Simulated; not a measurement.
# Ba2Cd: stress in a strained cell

Aim: deform Ba2Cd (zz strain of +2 %) and compute stress, forces and field gradients with LAPW, PAW and all-electron datasets made for the crystal.

Program: an electronic-structure code. Level of theory: DFT PBEsol, scalar-relativistic. These are calculated values, not measurements.

### Step 1. Starting point

It takes space group I4/mmm (No. 139, tetragonal). The conventional cell has a = 4.272 Å, b = 4.272 Å, c = 15.200 Å, α = 90.00°, β = 90.00°, γ = 90.00°. Ba (site symmetry 4mm) is surrounded by 4 Cd at 3.61 Å and 1 Ba at 3.95 Å. Around Cd (site symmetry 4/mmm) lie 8 Ba at 3.61 Å.

As a file:

```
CELL_PARAMETERS angstrom
-2.13600 2.13600 7.60000
2.13600 -2.13600 7.60000
2.13600 2.13600 -7.60000
ATOMIC_POSITIONS crystal
Ba 0.37000 0.37000 0.00000
Ba 0.63000 0.63000 0.00000
Cd 0.00000 0.00000 0.00000
```

Atoms are numbered in the order of the input: Ba1, Ba2, Cd3.

### Step 2. After the deformation

Space group I4/mmm before, I4/mmm after.

### Step 3. All-electron LAPW

File input.yaml:

```yaml
crystal:
  lattice:
    - [-2.136, 2.136, 7.752]
    - [2.136, -2.136, 7.752]
    - [2.136, 2.136, -7.752]
  atoms:
    - { symbol: Ba, position: [0.37, 0.37, 0.0] }
    - { symbol: Ba, position: [0.63, 0.63, 0.0] }
    - { symbol: Cd, position: [0.0, 0.0, 0.0] }
kpoints:
  mp_grid: { grid: [14, 14, 14] }
  band_path:
    path:
      - [0.0, 0.0, 0.0]
      - [0.0, 0.0, 0.5]
      - [0.25, 0.25, 0.25]
      - [0.0, 0.5, 0.0]
      - [0.0, 0.0, 0.0]
      - [0.5, 0.5, -0.5]
      - [0.2689808203, 0.7310191797, -0.2689808203]
      - [-0.2689808203, 0.2689808203, 0.2689808203]
      - [0.0, 0.0, 0.0]
    npoints: 5
scf:
  occupations: { method: fermi_dirac, width: 0.05 }
hamiltonian:
  xc: pbesol
  pseudopotentials: { kind: all_electron, lapw: { basis_error: 0.0005 } }
output:
  forces: true
  stress: true
  eigenvalues: true
```

On the command line:

```bash
> dft run input.yaml --threads 1 --pin off --max-ram 4096MiB --backend cpu --events-out ev --progress --plain --runs-dir out
```

Log (excerpt; [...] marks lines left out):

```text
LAPW: plane waves up to 5.962 Å⁻¹, error target 5.0e-4 eV per atom; small_component_spin mean_spin; Cd in spheres of 1.885 Å, 20 of its electrons in bands, Dirac shells []; Ba in spheres of 1.746 Å, 28 of its electrons in bands, Dirac shells []
[...]
Pseudopotentials: kind: all_electron
Pseudopotential: Ba, LAPW, valence charge 28, Koelling and Harmon's equation, gaussian nucleus
Pseudopotential: Cd, LAPW, valence charge 20, Koelling and Harmon's equation, gaussian nucleus
Functional definition: PBEsol
[...]
Crystal: 3 atoms, lattice volume = 141.474 Å³
Basis set: ecut = 135.41792174411432 eV, 487 PW (Γ), FFT grids on a1+a3, a2+a3, a3, exchange–correlation at level 2
Bands: 46, of which v1, the nominal top of the filled ones, is band 38 counted from 1 (37 counted from 0)
Symmetry: 16 space group operations
Space group: I4/mmm (ITA 139), of the structure as read, at distance tolerance 5.2e-5 Å
k-points: 244 of 2744
[...]
SCF iter   1: F=—  HF=-594736.687313 eV  |F-HF|=—  |Δ(HF+E_count)|=         —  Δρ=6.85e-3  dr2=5.07e-1  ethr=6.67e-4  ⟨swp⟩=2.7  Hψ=72702  notcnv=0
[...]
the basis was enlarged: its passes take 228.5 KiB over the memory plan, 1 of 1 planned eigensolver slots
[...]
SCF iter  11: F=-594736.480314 eV  HF=-594736.480314 eV  |F-HF|=5.82e-9  |Δ(HF+E_count)|=   3.09e-8  Δρ=2.70e-6  dr2=2.56e-8  ethr=2.87e-10  ⟨swp⟩=2.0  Hψ=36746  notcnv=0
[...]
the search or the solves at the SCF's close seem to have found levels that the self-consistency loop had missed (the run counts 4). By its estimate they hold under 1e-12 electrons; where the run keeps them, the occupations were computed again with them
NSCF: frozen V_eff on 41 k-points
SCF converged after 11 iterations
Free energy (F): -594736.480314 eV
[...]
E sigma→0 (E₀):  -594736.466376 eV
Entropy (-TS):   -0.027875 eV (-9.292 meV/atom)
Fermi energy:    9.034695 eV
[...]
--- Forces (eV/Å), atoms counted from 1 ---
  atom   1  Ba     0.00000000    -0.00000000     0.05139437
  atom   2  Ba     0.00000000     0.00000000    -0.05139437
  atom   3  Cd     0.00000000    -0.00000000     0.00000000
[...]
--- Stress (GPa, compression-positive) ---
       -0.999670       0.000000       0.000000
        0.000000      -0.999670       0.000000
        0.000000       0.000000      -1.191824
  P = ⅓ Tr σ = -1.0637 GPa (-10.637 kbar)
--- Band table (eV; the first three rows and the last of 244) ---
[...]
```

Run time: 3.7 min. Hardware: 1 thread of Arm Neoverse V1, shared host; peak memory 1.3 GiB.

Result: pressure -1.06 GPa; no gap; largest force 0.051 eV/Å.

### Step 4. PAW on the default files

File input.yaml:

```yaml
crystal:
  lattice:
    - [-2.136, 2.136, 7.752]
    - [2.136, -2.136, 7.752]
    - [2.136, 2.136, -7.752]
  atoms:
    - { symbol: Ba, position: [0.37, 0.37, 0.0] }
    - { symbol: Ba, position: [0.63, 0.63, 0.0] }
    - { symbol: Cd, position: [0.0, 0.0, 0.0] }
kpoints:
  mp_grid: { grid: [14, 14, 14] }
scf:
  occupations: { method: fermi_dirac, width: 0.05 }
hamiltonian:
  xc: pbesol
  pseudopotentials: { kind: paw }
output:
  forces: true
  stress: true
  eigenvalues: true
  efg: { contact_densities: true }
```

On the command line:

```bash
> dft run input.yaml --threads 1 --pin off --max-ram 4096MiB --backend cpu --events-out ev --progress --plain --runs-dir out
```

Log (excerpt; [...] marks lines left out):

```text
[...]
Cd, Ba: output.efg is read without spin–orbit coupling, which moves field gradients at and beside such atoms by some per cent and up to a factor of two; PAW files take it under magnetization.noncollinear and magnetization.spin_orbit
[...]
Pseudopotentials: kind: paw
Pseudopotential: Ba, paw, valence charge 10, recommended cutoff 420 eV (normal)
Pseudopotential: Cd, paw, valence charge 20, recommended cutoff 420 eV (normal)
[... 1 set-up line as earlier in the session ...]
[...]
Crystal: 3 atoms, lattice volume = 141.474 Å³
Basis set: ecut = 420 eV, 2769 PW (Γ), FFT grids on a1+a3, a2+a3, a3, exchange–correlation on 60×60×120 points (8 copies of the dense FFT grid, shifted against one another)
Bands: 24, of which v1, the nominal top of the filled ones, is band 20 counted from 1 (19 counted from 0)
[... 1 set-up line as earlier in the session ...]
[...]
  atom   2  Ba     0.00000000     0.00000000    -0.05120201
  atom   3  Cd     0.00000000     0.00000000    -0.00000000
[...]
--- Stress (GPa, compression-positive) ---
       -1.000375       0.000000       0.000000
        0.000000      -1.000375      -0.000000
       -0.000000      -0.000000      -1.191997
  P = ⅓ Tr σ = -1.0642 GPa (-10.642 kbar)
--- PAW observables at the nuclei: V_zz in 10²¹ V/m², potentials from the cell's mean, atoms counted from 1 ---
  atom   1  Ba V_zz =    +0.651519   η = 0.0000   by run symmetry: allowed
            electrostatic potential = -9620.379460 V   contact ρ = 2062673.020567 e/Å³
  atom   2  Ba V_zz =    +0.651519   η = 0.0000   by run symmetry: allowed
            electrostatic potential = -9620.379460 V   contact ρ = 2062673.020567 e/Å³
  atom   3  Cd V_zz =    +1.512453   η = 0.0000   by run symmetry: allowed
            electrostatic potential = -7703.957552 V   contact ρ = 1034459.853672 e/Å³
--- Band table (eV; the first three rows and the last of 244) ---
[... band rows left out ...]
[...]
```

It took 54 s on 1 thread of Arm Neoverse V1, shared host; peak memory 0.82 GiB.

In short: pressure -1.06 GPa; no gap; largest force 0.051 eV/Å; Vzz Ba1 0.65 (η = 0.00), Cd3 1.51 (η = 0.00) (10²¹ V/m²).

### Step 5. Datasets made for this crystal

Edit input.yaml of step 4 so:

```diff
@@ -15,3 +15,3 @@
   xc: pbesol
-  pseudopotentials: { kind: paw }
+  pseudopotentials: { kind: all_electron, datasets: crystal }
 output:
```

On the command line:

```bash
> dft run input.yaml --threads 1 --pin off --max-ram 4096MiB --backend cpu --events-out ev --progress --plain --runs-dir out
```

Log (excerpt; [...] marks lines left out):

```text
[...]
band count auto-derived: 22 (N_el = 32.0; filled up to band 16; 20 by the electrons, moments and atoms)
Cd, Ba: output.efg is read without spin–orbit coupling, which moves field gradients at and beside such atoms by some per cent and up to a factor of two; PAW files take it under magnetization.noncollinear and magnetization.spin_orbit
[...]
[... 1 set-up line as earlier in the session ...]
Pseudopotential: Ba, paw, valence charge 10, recommended cutoff 240 eV (normal), Koelling and Harmon's equation, gaussian nucleus
Pseudopotential: Cd, paw, valence charge 12, recommended cutoff 240 eV (normal), Koelling and Harmon's equation, gaussian nucleus
[... 1 set-up line as earlier in the session ...]
[...]
Crystal: 3 atoms, lattice volume = 141.474 Å³
Basis set: ecut = 240 eV, 1215 PW (Γ), FFT grids on a1+a3, a2+a3, a3, exchange–correlation on 48×48×90 points (8 copies of the dense FFT grid, shifted against one another)
[...]
       -1.000025      -0.000000       0.000000
       -0.000000      -1.000025      -0.000000
       -0.000000      -0.000000      -1.192159
  P = ⅓ Tr σ = -1.0641 GPa (-10.641 kbar)
--- PAW observables at the nuclei: V_zz in 10²¹ V/m², potentials from the cell's mean, atoms counted from 1 ---
  atom   1  Ba V_zz =    +0.662611   η = 0.0000   by run symmetry: allowed
            electrostatic potential = -9618.082084 V   contact ρ = 2062290.431609 e/Å³
  atom   2  Ba V_zz =    +0.662611   η = 0.0000   by run symmetry: allowed
            electrostatic potential = -9618.082084 V   contact ρ = 2062290.431609 e/Å³
  atom   3  Cd V_zz =    +1.542422   η = 0.0000   by run symmetry: allowed
            electrostatic potential = -7702.052829 V   contact ρ = 1034430.011063 e/Å³
--- Band table (eV; the first three rows and the last of 244) ---
  k-point 0: bands = ["-19.6082", "-19.5731", "-5.0616", "-4.5928", "-4.5928", "-4.5903", "-4.5903", "-4.5840", "0.5778", "0.6291", "0.6472", "0.6501", "0.6501", "4.5041", "7.6868", "8.6064", "9.6477", "9.8518", "10.2574", "11.0700"]
[...]
```

Wall time 1.8 min (1 thread of Arm Neoverse V1, shared host); peak memory 1.7 GiB.

Result: pressure -1.06 GPa; no gap; largest force 0.051 eV/Å; Vzz Ba1 0.66 (η = 0.00), Cd3 1.54 (η = 0.00) (10²¹ V/m²).

### Step 6. Stress and forces compared

Stress (GPa, compression positive):

| method | xx | yy | zz | yz | xz | xy |
| --- | --- | --- | --- | --- | --- | --- |
| LAPW | -1.00 | -1.00 | -1.19 | 0.00 | 0.00 | 0.00 |
| PAW | -1.00 | -1.00 | -1.19 | 0.00 | 0.00 | 0.00 |
| crystal datasets | -1.00 | -1.00 | -1.19 | 0.00 | 0.00 | 0.00 |

Forces (eV/Å):

| atom | LAPW x | LAPW y | LAPW z | PAW x | PAW y | PAW z | crystal datasets x | crystal datasets y | crystal datasets z |
| --- | --- | --- | --- | --- | --- | --- | --- | --- | --- |
| Ba1 | 0.000 | 0.000 | 0.051 | 0.000 | 0.000 | 0.051 | 0.000 | 0.000 | 0.051 |
| Ba2 | 0.000 | 0.000 | -0.051 | 0.000 | 0.000 | -0.051 | 0.000 | 0.000 | -0.051 |
| Cd3 | 0.000 | 0.000 | 0.000 | 0.000 | 0.000 | 0.000 | 0.000 | 0.000 | 0.000 |

```
          method  pressure (GPa)  largest force (eV/Å)  Vzz Ba1 (10²¹ V/m²)  Vzz Cd3 (10²¹ V/m²)  SCF cycles, by the record's count
            LAPW           -1.06                 0.051                    –                    –                                 11
             PAW           -1.06                 0.051                 0.65                 1.51                                  6
crystal datasets           -1.06                 0.051                 0.66                 1.54                                 10
```

### Step 7. Summary of results

| quantity | value |
| --- | --- |
| pressure | LAPW -1.06, PAW -1.06, crystal datasets -1.06 GPa |
| largest shear or deviatoric stress (LAPW) | 0.13 GPa |

In words: The largest part of the stress beyond the pressure is 0.13 GPa in size, in the zz component; the atoms are carried along and not relaxed. No run of the undeformed cell stands beside it, so pressure and stress hold what the given cell had before the change, as far as its symmetry allows. PAW: stress within 0.01 GPa of LAPW, forces within 1 meV/Å. Crystal datasets: stress within 0.01 GPa of LAPW, forces within 1 meV/Å. Spin-orbit coupling is left out, though the cell holds Ba; in elements this heavy it can shift bands and gaps by tenths of an eV.
